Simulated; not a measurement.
# AlCu: single points about a listed cell, part 2 of 2

A set of self-consistent runs on AlCu under swapped elements, distortions that keep the symmetry, other functionals, to map its energy surface near the listed cell.

DFT PBEsol, scalar-relativistic, plane waves, PAW. The steps go on from the part before.

## 6. Substitution of an element, cell strained: Cu → Fe

input.yaml

```yaml
crystal:
  lattice:
    - [2.9576721054, 0.0, 0.0]
    - [0.0, 2.9576721054, 0.0]
    - [0.0, 0.0, 2.9576721054]
  atoms:
    - { symbol: Al, position: [0.0, 0.0, 0.0] }
    - { symbol: Fe, position: [0.5, 0.5, 0.5], spin: 0.86 }
basis:
  ecutwfc: 420
kpoints:
  mp_grid: { grid: [14, 14, 14] }
hamiltonian:
  xc: pbesol
scf:
  occupations: { method: gaussian, width: 0.1 }
output:
  forces: true
  stress: true
  eigenvalues: true
  populations: true
magnetization:
  spin_polarized: true
```

What it wrote:

```text
Warning: RAYON_NUM_THREADS=1 ignored (pool sized by the plan → 1); use --threads N
Engine: dft, aarch64-unknown-linux-gnu
Pseudopotentials: kind: paw
Pseudopotential: Al, paw, valence charge 3, recommended cutoff 420 eV (normal), Al.paw
Pseudopotential: Fe, paw, valence charge 16, recommended cutoff 420 eV (normal), Fe.paw
Functional definition: PBEsol
  exchange = pbesol_x
  correlation = pbesol_c
Crystal: 2 atoms, lattice volume = 25.873 Å³
Basis set: ecut = 420 eV, 485 PW (Γ), exchange–correlation on 40×40×40 points (8 copies of the dense FFT grid, shifted against one another)
Bands: 14, of which v1, the nominal top of the filled ones, is band 10 counted from 1 (9 counted from 0)
Symmetry: 48 space group operations
Space group: Pm-3m (ITA 221), of the structure as read, at distance tolerance 3.0e-5 Å
Magnetic group: BNS 221.92 (UNI 1594), of the structure as read, at distance tolerance 3.0e-5 Å
k-points: 120 of 2744
Non-local potential: Al, projectors of the file, l = 0: 2, l = 1: 2, l = 2: 1
Non-local potential: Fe, projectors of the file, l = 0: 3, l = 1: 2, l = 2: 3, l = 3: 1
PAW form: soft (Blöchl's): semilocal exchange-correlation on the pseudo side does not see the compensation charge
PAW frozen core: Al, regenerated for the run's functional, and the local potential with it (the file was generated under x = pbe(κ = 0.804, μ = 0.2195149727645171), c = pbe(β = 0.06672455060314922))
PAW frozen core: Fe, regenerated for the run's functional, and the local potential with it (the file was generated under x = pbe(κ = 0.804, μ = 0.2195149727645171), c = pbe(β = 0.06672455060314922))
PAW one-centre angular grid: Al, 110 points (default); XC on 64 Gauss nodes
PAW one-centre angular grid: Fe, 590 points (default); XC on 64 Gauss nodes
Initial density: superposition of atomic densities (chi_scale 0.1, normalization cell)
Starting moments: Σ|m| = 0.86 μB on 1 of 2 sites
Initial wavefunctions: pseudopotential atomic-orbital guess
Functional: x = pbesol(κ = 0.804, μ = 0.12345679012345678), c = pbesol(β = 0.046)
SCF iter   1: F=—  HF=-4973.559786 eV  |F-HF|=—  |Δ(HF+E_count)|=         —  Δρ=5.48e-2 (↑4.22e-2 ↓5.48e-2)  dr2=1.40e0  dr2_m=4.50e-2  M=0.890 μB ∫|m|=0.982 μB  β_m=0.30  ethr=3.10e-3  ⟨swp⟩=4.1  Hψ=15554  notcnv=0
Mixer restart at iter 1: flushing history
preconditioner: auto → none  [metal: Δε(μ)=0.019 eV  Ē_g=7.202 eV  σ=0.100 eV  W_gap=0.11  n_scr=6 (ndim 8)  ℏωp=24.2 eV  f_vac=0.000  D(μ)=2.44/eV (n_scr^D=26)  sad-step TF]
SCF iter   2: F=—  HF=-4973.026692 eV  |F-HF|=—  |Δ(HF+E_count)|=   5.33e-1  Δρ=2.00e-2 (↑2.00e-2 ↓1.62e-2)  dr2=1.81e-1  dr2_m=2.79e-2  M=0.875 μB ∫|m|=0.992 μB  β_m=0.33  ethr=3.10e-3  ⟨swp⟩=2.7  Hψ=7715  notcnv=0  defer=39
SCF iter   3: F=—  HF=-4973.362297 eV  |F-HF|=—  |Δ(HF+E_count)|=   3.36e-1  Δρ=1.43e-2 (↑1.43e-2 ↓7.79e-3)  dr2=9.69e-2  dr2_m=1.08e-2  M=0.863 μB ∫|m|=0.988 μB  β_m=0.65  ethr=9.53e-4  ⟨swp⟩=2.0  Hψ=4477  notcnv=0  defer=39
SCF iter   4: F=—  HF=-4973.885367 eV  |F-HF|=—  |Δ(HF+E_count)|=   5.23e-1  Δρ=9.18e-3 (↑2.82e-3 ↓9.18e-3)  dr2=3.50e-2  dr2_m=3.10e-3  M=0.790 μB ∫|m|=0.934 μB  β_m=0.82  ethr=5.10e-4  ⟨swp⟩=2.8  Hψ=7111  notcnv=0  defer=27
SCF iter   5: F=—  HF=-4973.922845 eV  |F-HF|=—  |Δ(HF+E_count)|=   3.75e-2  Δρ=3.36e-3 (↑1.37e-3 ↓3.36e-3)  dr2=5.83e-3  dr2_m=2.72e-4  M=0.770 μB ∫|m|=0.911 μB  β_m=0.91  ethr=1.84e-4  ⟨swp⟩=2.0  Hψ=5634  notcnv=0  defer=36
SCF iter   6: F=—  HF=-4973.928074 eV  |F-HF|=—  |Δ(HF+E_count)|=   5.23e-3  Δρ=9.29e-4 (↑9.29e-4 ↓2.87e-4)  dr2=3.21e-4  dr2_m=2.51e-5  M=0.759 μB ∫|m|=0.897 μB  β_m=0.87  ethr=3.07e-5  ⟨swp⟩=2.1  Hψ=6006  notcnv=0  defer=36
SCF iter   7: F=—  HF=-4973.928038 eV  |F-HF|=—  |Δ(HF+E_count)|=   3.61e-5  Δρ=4.23e-4 (↑1.80e-4 ↓4.23e-4)  dr2=1.77e-5  dr2_m=2.11e-5  M=0.759 μB ∫|m|=0.896 μB  β_m=0.94  ethr=1.69e-6  ⟨swp⟩=1.9  Hψ=4618  notcnv=0  defer=31
SCF iter   8: F=—  HF=-4973.928041 eV  |F-HF|=—  |Δ(HF+E_count)|=   2.90e-6  Δρ=1.47e-4 (↑1.47e-4 ↓4.68e-5)  dr2=9.94e-6  dr2_m=6.52e-7  M=0.758 μB ∫|m|=0.894 μB  β_m=0.97  ethr=9.30e-8  ⟨swp⟩=2.1  Hψ=4852  notcnv=0  defer=31
SCF iter   9: F=—  HF=-4973.928041 eV  |F-HF|=—  |Δ(HF+E_count)|=   1.59e-8  Δρ=6.09e-5 (↑6.09e-5 ↓3.59e-5)  dr2=2.13e-6  dr2_m=4.24e-8  M=0.758 μB ∫|m|=0.894 μB  β_m=0.88  ethr=5.23e-8  ⟨swp⟩=1.4  Hψ=3608  notcnv=0  defer=31
SCF iter  10: F=—  HF=-4973.928041 eV  |F-HF|=—  |Δ(HF+E_count)|=   7.41e-8  Δρ=1.08e-5 (↑6.12e-6 ↓1.08e-5)  dr2=6.68e-8  dr2_m=1.50e-9  M=0.758 μB ∫|m|=0.894 μB  β_m=0.81  ethr=1.12e-8  ⟨swp⟩=2.1  Hψ=4083  notcnv=0  defer=31
SCF iter  11: F=-4973.928041 eV  HF=-4973.928041 eV  |F-HF|=7.91e-11  |Δ(HF+E_count)|=   3.26e-9  Δρ=7.85e-7 (↑7.85e-7 ↓2.97e-7)  dr2=1.01e-10  dr2_m=4.93e-11  M=0.758 μB ∫|m|=0.894 μB  ethr=3.51e-10  ⟨swp⟩=2.6  Hψ=10995  notcnv=0
SCF 1 converged in 11 iterations: F = -4973.928041 eV  dr2 = 1.01e-10
SCF converged after 11 iterations
Magnetization: 0.7582 μB (9.8791 up, 9.1209 down)
Absolute magnetization: 0.8941 μB (∫|ρ↑−ρ↓|, with the PAW one-centre terms)
Spin contamination: 0.0111 ħ² per cell (⟨S²⟩ above its minimum at these occupations)
Per-site moments (μB) at R_I (Å): [(-0.036117169994417525, 1.0565854114781648), (0.8120579847888232, 1.0565854114781648)]
Free energy (F): -4973.928041 eV
Harris-Foulkes:  -4973.928041 eV  (|F-HF|=7.91e-11)
Internal energy: -4973.914602 eV  (E = F + TS)
E sigma→0 (E₀):  -4973.921321 eV
Entropy (-TS):   -0.013439 eV (-6.719 meV/atom)
Fermi energy:    12.647400 eV
--- Per-component energies (eV) ---
  E_band       = -272.225128
  E_kinetic    = 377.888945
  E_local      = -2836.374886  (includes V_loc(G=0)·N_el)
  E_nonlocal   = 228.647120
  E_hartree    = 1220.301342
  E_xc         = -157.202791
  E_vxc        = -181.478541  (∫ρ·V_xc dr)
  E_paw        = -1789.666954  (= ΣΔE_a)
  E_vpaw       = -301.510776  (= ΣTr[D̂ρ^β])
  E_aug_tail   = 0.000976  (compensation charges beyond the density's cutoff)
  E_ewald      = -2017.706695
  E_core_change = 0.198341  (= ΣΔE_core)
  E_smearing   = -0.013439  (= −TS)
  E_closure    = -0.000000  (closes the sum)
  Σ components = -4973.928041   (vs F -4973.928041, Δ=0.00e0)
--- Forces (eV/Å), atoms counted from 1 ---
  atom   1  Al    -0.00000000     0.00000000    -0.00000000
  atom   2  Fe     0.00000000    -0.00000000    -0.00000000
  max |Σ_I F_I| component: 3.43e-29 eV/Å
--- Stress (GPa, compression-positive) ---
      -17.154846       0.000000       0.000000
       -0.000000     -17.154846       0.000000
        0.000000       0.000000     -17.154846
  P = ⅓ Tr σ = -17.1548 GPa (-171.548 kbar)
--- Band table (eV; the first three rows and the last of 240) ---
  k-point 0 ↑: bands = ["-73.8427", "-40.0359", "-40.0359", "-40.0359", "2.6405", "10.2852", "10.2852", "12.1871", "12.1871", "12.1871", "18.4236", "18.4236", "18.4236", "21.4571"]
  k-point 1 ↑: bands = ["-73.8425", "-40.0381", "-40.0357", "-40.0357", "2.7308", "10.2766", "10.3098", "12.1360", "12.1360", "12.1923", "17.6318", "18.5532", "18.5532", "21.4423"]
  k-point 2 ↑: bands = ["-73.8421", "-40.0441", "-40.0353", "-40.0353", "3.0000", "10.2231", "10.3798", "11.9995", "11.9995", "12.2069", "16.2425", "18.9259", "18.9259", "21.3987"]
  k-point 119 ↓: bands = ["-72.9382", "-39.1961", "-39.1961", "-39.1961", "9.6885", "9.6885", "9.6885", "13.5720", "13.5720", "15.4666", "15.4666", "15.4666", "15.9813", "18.4341"]
--- Löwdin populations: 2 sites ---
  site symbol       q [e]    m [muB]
     0     Al      3.1856    -0.0821
     1     Fe     15.6551     0.8417
  spilling = 0.008384 (of n_electrons = 19.000000)
```

Run time: 6.2 s. Hardware: 1 thread of an Arm CPU, shared host; peak memory 0.34 GiB.

Site by site:

```csv
atom,moment in the atom's sphere (μB),Löwdin electrons
Al1,-0.04,3.19
Fe2,0.81,15.66
```

The Löwdin counts miss 0.16 of the 19 electrons, which the atomic orbitals do not span, so they are no charges.

## 7. A change within the space group

The change: strain xx, yy, zz, yz, xz, xy = +4.2, +4.2, +4.2, +0.0, +0.0, +0.0 %.

input.yaml

```yaml
crystal:
  lattice:
    - [3.1236741538, 0.0, 0.0]
    - [0.0, 3.1236741538, 0.0]
    - [0.0, 0.0, 3.1236741538]
  atoms:
    - { symbol: Al, position: [0.0, 0.0, 0.0] }
    - { symbol: Cu, position: [0.5, 0.5, 0.5] }
basis:
  ecutwfc: 420
kpoints:
  mp_grid: { grid: [14, 14, 14] }
hamiltonian:
  xc: pbesol
scf:
  occupations: { method: gaussian, width: 0.1 }
output:
  forces: true
  stress: true
  eigenvalues: true
```

What it wrote:

```text
Warning: RAYON_NUM_THREADS=1 ignored (pool sized by the plan → 1); use --threads N
[... 7 set-up lines as earlier in the session ...]
Crystal: 2 atoms, lattice volume = 30.479 Å³
Basis set: ecut = 420 eV, 619 PW (Γ), exchange–correlation on 48×48×48 points (8 copies of the dense FFT grid, shifted against one another)
Bands: 15, of which v1, the nominal top of the filled ones, is band 11 counted from 1 (10 counted from 0)
[... 1 set-up line as earlier in the session ...]
Space group: Pm-3m (ITA 221), of the structure as read, at distance tolerance 3.1e-5 Å
k-points: 120 of 2744
[... 10 set-up lines as earlier in the session ...]
SCF iter   1: F=—  HF=-7113.393717 eV  |F-HF|=—  |Δ(HF+E_count)|=         —  Δρ=1.35e-2  dr2=2.80e-2  ethr=1.77e-3  ⟨swp⟩=4.5  Hψ=8163  notcnv=0
preconditioner: auto → none  [metal: Δε(μ)=0.044 eV  Ē_g=8.747 eV  σ=0.100 eV  W_gap=0.24  n_scr=6 (ndim 8)  ℏωp=25.2 eV  f_vac=0.000  D(μ)=0.94/eV (n_scr^D=6)  sad-step TF]
SCF iter   2: F=—  HF=-7113.388317 eV  |F-HF|=—  |Δ(HF+E_count)|=   5.40e-3  Δρ=2.32e-3  dr2=1.20e-3  ethr=1.27e-4  ⟨swp⟩=2.2  Hψ=3673  notcnv=0  defer=7
SCF iter   3: F=—  HF=-7113.387889 eV  |F-HF|=—  |Δ(HF+E_count)|=   4.28e-4  Δρ=1.12e-3  dr2=2.37e-4  ethr=5.44e-6  ⟨swp⟩=1.1  Hψ=1818  notcnv=0  defer=7
SCF iter   4: F=—  HF=-7113.387805 eV  |F-HF|=—  |Δ(HF+E_count)|=   8.44e-5  Δρ=2.62e-5  dr2=1.21e-7  ethr=1.08e-6  ⟨swp⟩=2.1  Hψ=2323  notcnv=0  defer=7
SCF iter   5: F=—  HF=-7113.387776 eV  |F-HF|=—  |Δ(HF+E_count)|=   2.85e-5  Δρ=9.01e-6  dr2=1.07e-8  ethr=5.49e-10  ⟨swp⟩=2.0  Hψ=2642  notcnv=0  defer=7
SCF iter   6: F=-7113.387776 eV  HF=-7113.387776 eV  |F-HF|=2.56e-10  |Δ(HF+E_count)|=   1.92e-8  Δρ=1.11e-6  dr2=1.97e-10  ethr=4.86e-11  ⟨swp⟩=2.3  Hψ=5677  notcnv=0
the search or the solves at the SCF's close seem to have found levels that the self-consistency loop had missed (the run counts 1). By its estimate they hold under 1e-12 electrons; where the run keeps them, the occupations were computed again with them
SCF 1 converged in 6 iterations: F = -7113.387776 eV  dr2 = 1.97e-10
SCF converged after 6 iterations
Free energy (F): -7113.387776 eV
Harris-Foulkes:  -7113.387776 eV  (|F-HF|=2.56e-10)
Internal energy: -7113.383016 eV  (E = F + TS)
E sigma→0 (E₀):  -7113.385396 eV
Entropy (-TS):   -0.004760 eV (-2.380 meV/atom)
Fermi energy:    10.948136 eV
--- Per-component energies (eV) ---
  E_band       = -464.815261
  E_kinetic    = 320.639849
  E_local      = -5403.040087  (includes V_loc(G=0)·N_el)
  E_nonlocal   = 400.949078
  E_hartree    = 2406.470597
  E_xc         = -127.200599
  E_vxc        = -142.979402  (∫ρ·V_xc dr)
  E_paw        = -2081.003545  (= ΣΔE_a)
  E_vpaw       = -453.325009  (= ΣTr[D̂ρ^β])
  E_aug_tail   = 0.000276  (compensation charges beyond the density's cutoff)
  E_ewald      = -2630.423927
  E_core_change = 0.225341  (= ΣΔE_core)
  E_smearing   = -0.004760  (= −TS)
  E_closure    = 0.000000  (closes the sum)
  Σ components = -7113.387776   (vs F -7113.387776, Δ=0.00e0)
--- Forces (eV/Å), atoms counted from 1 ---
  atom   1  Al    -0.00000000     0.00000000     0.00000000
  atom   2  Cu     0.00000000     0.00000000     0.00000000
  max |Σ_I F_I| component: 6.20e-29 eV/Å
--- Stress (GPa, compression-positive) ---
      -14.293000       0.000000       0.000000
        0.000000     -14.293000       0.000000
        0.000000       0.000000     -14.293000
  P = ⅓ Tr σ = -14.2930 GPa (-142.930 kbar)
--- Band table (eV; the first three rows and the last of 120) ---
  k-point 0: bands = ["-102.1775", "-59.6948", "-59.6948", "-59.6948", "0.4991", "6.7845", "6.7845", "7.6095", "7.6095", "7.6095", "14.5631", "14.5631", "14.5631", "17.1719", "17.1719"]
  k-point 1: bands = ["-102.1775", "-59.6950", "-59.6947", "-59.6947", "0.5783", "6.7874", "6.7949", "7.5893", "7.5893", "7.6116", "13.6507", "14.6583", "14.6583", "17.2047", "17.8502"]
  k-point 2: bands = ["-102.1774", "-59.6956", "-59.6947", "-59.6947", "0.8151", "6.7847", "6.8241", "7.5339", "7.5339", "7.6176", "12.1227", "14.9388", "14.9388", "17.3018", "18.5115"]
  k-point 119: bands = ["-102.1770", "-59.6985", "-59.6985", "-59.6985", "6.2832", "6.2832", "6.2832", "7.9418", "7.9418", "12.0132", "12.0132", "12.0132", "12.0446", "13.0152", "13.0152"]
```

Run time: 3.1 s. Hardware: 1 thread of an Arm CPU, shared host; peak memory 0.33 GiB.

## 8. Functional and cell changed: r2SCAN

The change: strain xx, yy, zz, yz, xz, xy = +1.4, +1.4, +1.4, +0.0, +0.0, +0.0 %.

input.yaml

```yaml
crystal:
  lattice:
    - [3.0407031047, 0.0, 0.0]
    - [0.0, 3.0407031047, 0.0]
    - [0.0, 0.0, 3.0407031047]
  atoms:
    - { symbol: Al, position: [0.0, 0.0, 0.0] }
    - { symbol: Cu, position: [0.5, 0.5, 0.5] }
basis:
  ecutwfc: 500
kpoints:
  mp_grid: { grid: [14, 14, 14] }
hamiltonian:
  xc: r2scan
scf:
  occupations: { method: gaussian, width: 0.1 }
output:
  forces: true
  stress: true
  eigenvalues: true
  populations: true
```

What it wrote:

```text
Warning: RAYON_NUM_THREADS=1 ignored (pool sized by the plan → 1); use --threads N
[... 2 set-up lines as earlier in the session ...]
Pseudopotential: Al, paw, valence charge 3, recommended cutoff 500 eV (meta_gga), Al.paw
Pseudopotential: Cu, paw, valence charge 19, recommended cutoff 500 eV (meta_gga), Cu.paw
Functional definition: r2SCAN
  parameter k0 = 0.174
  parameter k1 = 0.065
  parameter a1 = 4.9479
  exchange = r2scan_x(k0 = k0, k1 = k1, a1 = a1)
  correlation = r2scan_c
Crystal: 2 atoms, lattice volume = 28.114 Å³
Basis set: ecut = 500 eV, 739 PW (Γ), exchange–correlation on 96×96×96 points (64 copies of the dense FFT grid, shifted against one another)
Bands: 15, of which v1, the nominal top of the filled ones, is band 11 counted from 1 (10 counted from 0)
[... 2 set-up lines as earlier in the session ...]
k-points: 120 of 2744
[... 3 set-up lines as earlier in the session ...]
PAW frozen core: Al, regenerated for the run's functional (the file was generated under x = pbe(κ = 0.804, μ = 0.2195149727645171), c = pbe(β = 0.06672455060314922))
PAW frozen core: Cu, regenerated for the run's functional (the file was generated under x = pbe(κ = 0.804, μ = 0.2195149727645171), c = pbe(β = 0.06672455060314922))
PAW one-centre angular grid: Al, 302 points (default); XC on 160 Gauss nodes
PAW one-centre angular grid: Cu, 590 points (default); XC on 160 Gauss nodes
[... 2 set-up lines as earlier in the session ...]
Functional: x = r2scan, c = r2scan; τ floored in thin density (d = 2e-4 eV/Å³)
SCF iter   1: F=—  HF=-7171.924068 eV  |F-HF|=—  |Δ(HF+E_count)|=         —  Δρ=2.71e-2  dr2=1.44e-1  dr2_τ=5.13e-3  ethr=1.77e-3  ⟨swp⟩=4.2  Hψ=8114  notcnv=0
preconditioner: auto → none  [metal: Δε(μ)=0.075 eV  Ē_g=10.146 eV  σ=0.100 eV  W_gap=0.39  n_scr=6 (ndim 8)  ℏωp=26.2 eV  f_vac=0.000  D(μ)=0.64/eV (n_scr^D=0)  sad-step TF]
SCF iter   2: F=—  HF=-7171.929519 eV  |F-HF|=—  |Δ(HF+E_count)|=   5.45e-3  Δρ=1.76e-2  dr2=4.18e-2  dr2_τ=8.21e-4  ethr=6.55e-4  ⟨swp⟩=2.0  Hψ=3943  notcnv=0  defer=13
SCF iter   3: F=—  HF=-7171.911248 eV  |F-HF|=—  |Δ(HF+E_count)|=   1.83e-2  Δρ=2.49e-3  dr2=2.38e-3  dr2_τ=1.31e-5  ethr=1.90e-4  ⟨swp⟩=2.1  Hψ=3081  notcnv=0  defer=13
SCF iter   4: F=—  HF=-7171.910363 eV  |F-HF|=—  |Δ(HF+E_count)|=   8.85e-4  Δρ=1.08e-3  dr2=2.32e-4  dr2_τ=1.35e-6  ethr=1.08e-5  ⟨swp⟩=2.1  Hψ=2927  notcnv=0  defer=13
SCF iter   5: F=—  HF=-7171.910396 eV  |F-HF|=—  |Δ(HF+E_count)|=   3.36e-5  Δρ=1.77e-4  dr2=1.00e-5  dr2_τ=1.92e-7  ethr=1.05e-6  ⟨swp⟩=2.1  Hψ=2458  notcnv=0  defer=13
SCF iter   6: F=—  HF=-7171.910393 eV  |F-HF|=—  |Δ(HF+E_count)|=   3.03e-6  Δρ=8.19e-5  dr2=2.12e-6  dr2_τ=1.71e-8  ethr=4.56e-8  ⟨swp⟩=1.8  Hψ=2377  notcnv=0  defer=13
SCF iter   7: F=—  HF=-7171.910393 eV  |F-HF|=—  |Δ(HF+E_count)|=   1.54e-7  Δρ=2.50e-5  dr2=1.43e-7  dr2_τ=5.04e-10  ethr=9.63e-9  ⟨swp⟩=1.5  Hψ=2014  notcnv=0  defer=13
SCF iter   8: F=-7171.910393 eV  HF=-7171.910393 eV  |F-HF|=3.67e-10  |Δ(HF+E_count)|=   1.90e-8  Δρ=1.66e-6  dr2=5.34e-10  dr2_τ=1.96e-12  ethr=4.55e-10  ⟨swp⟩=4.4  Hψ=5808  notcnv=0
SCF 1 converged in 8 iterations: F = -7171.910393 eV  dr2 = 5.34e-10
SCF converged after 8 iterations
Free energy (F): -7171.910393 eV
Harris-Foulkes:  -7171.910393 eV  (|F-HF|=3.67e-10)
Internal energy: -7171.907489 eV  (E = F + TS)
E sigma→0 (E₀):  -7171.908941 eV
Entropy (-TS):   -0.002904 eV (-1.452 meV/atom)
Fermi energy:    12.305382 eV
--- Per-component energies (eV) ---
  E_band       = -470.055436
  E_kinetic    = 322.107566
  E_local      = -5290.213418  (includes V_loc(G=0)·N_el)
  E_nonlocal   = 402.106615
  E_hartree    = 2366.610213
  E_xc         = -120.506510
  E_vxc        = -156.384008  (∫ρ·V_xc dr)
  E_paw        = -2149.451114  (= ΣΔE_a)
  E_vpaw       = -491.446889  (= ΣTr[D̂ρ^β])
  E_aug_tail   = 0.000147  (compensation charges beyond the density's cutoff)
  E_vtau       = 10.551869  (kinetic-family band-sum trace: ∫τ·v_τ [+ j·A + Jᵃ·Aᵃ] dr)
  E_ewald      = -2702.199772
  E_core_change = -0.361216  (= ΣΔE_core)
  E_smearing   = -0.002904  (= −TS)
  E_closure    = -0.000000  (closes the sum)
  Σ components = -7171.910393   (vs F -7171.910393, Δ=0.00e0)
--- Forces (eV/Å), atoms counted from 1 ---
  atom   1  Al    -0.00000000     0.00000000     0.00000000
  atom   2  Cu     0.00000000    -0.00000000    -0.00000000
  max |Σ_I F_I| component: 3.76e-29 eV/Å
--- Stress (GPa, compression-positive) ---
       -9.188284       0.000000       0.000000
        0.000000      -9.188284       0.000000
        0.000000       0.000000      -9.188284
  P = ⅓ Tr σ = -9.1883 GPa (-91.883 kbar)
--- Band table (eV; the first three rows and the last of 120) ---
  k-point 0: bands = ["-105.4394", "-61.2482", "-61.2482", "-61.2482", "0.5355", "7.4563", "7.4563", "8.4854", "8.4854", "8.4854", "16.3018", "16.3018", "16.3018", "18.7333", "18.7333"]
  k-point 1: bands = ["-105.4393", "-61.2485", "-61.2482", "-61.2482", "0.6241", "7.4586", "7.4691", "8.4617", "8.4617", "8.4879", "15.2364", "16.4084", "16.4084", "18.7683", "19.6388"]
  k-point 2: bands = ["-105.4393", "-61.2495", "-61.2481", "-61.2481", "0.8888", "7.4528", "7.5053", "8.3969", "8.3969", "8.4949", "13.5321", "16.7224", "16.7224", "18.8724", "20.7407"]
  k-point 119: bands = ["-105.4384", "-61.2539", "-61.2539", "-61.2539", "6.9070", "6.9070", "6.9070", "8.8209", "8.8209", "13.1267", "13.1267", "13.1267", "14.4177", "14.4859", "14.4859"]
--- Löwdin populations: 2 sites ---
  site symbol       q [e]
     0     Al      3.4851
     1     Cu     18.3503
  spilling = 0.007484 (of n_electrons = 22.000000)
```

Wall time 6.7 s (1 thread of an Arm CPU, shared host); peak memory 0.39 GiB.

By site:

```csv
atom,Löwdin electrons
Al1,3.49
Cu2,18.35
```

The Löwdin counts miss 0.16 of the 22 electrons, which the atomic orbitals do not span, so they are no charges.

## 9. Results

What follows sums up all 2 parts.

| step | case | energy (meV/atom) | pressure (GPa) | largest force (eV/Å) | gap on the mesh (eV) |
| --- | --- | --- | --- | --- | --- |
| 2 | a distortion that keeps the symmetry | +0.0 | 9.3 | 0.00 | 0.00 |
| 4 | one element swapped, cell strained: Al → Sc | n/a | -5.7 | 0.00 | 0.00 |
| 6 | substitution of an element, cell strained: Cu → Fe | n/a | -17.2 | 0.00 | 0.00 |
| 7 | a change within the space group | +100.8 | -14.3 | 0.00 | 0.00 |
| 8 | functional and cell changed: r2SCAN | n/a | -9.2 | 0.00 | 0.00 |

Energies are counted from step 2, with the smearing taken to zero. Other atoms or functionals have another zero of energy (n/a). A gap of 0.00 means none on the mesh at this level.

What this shows: The distorted cells of the listed formula and level show no gap on the mesh.
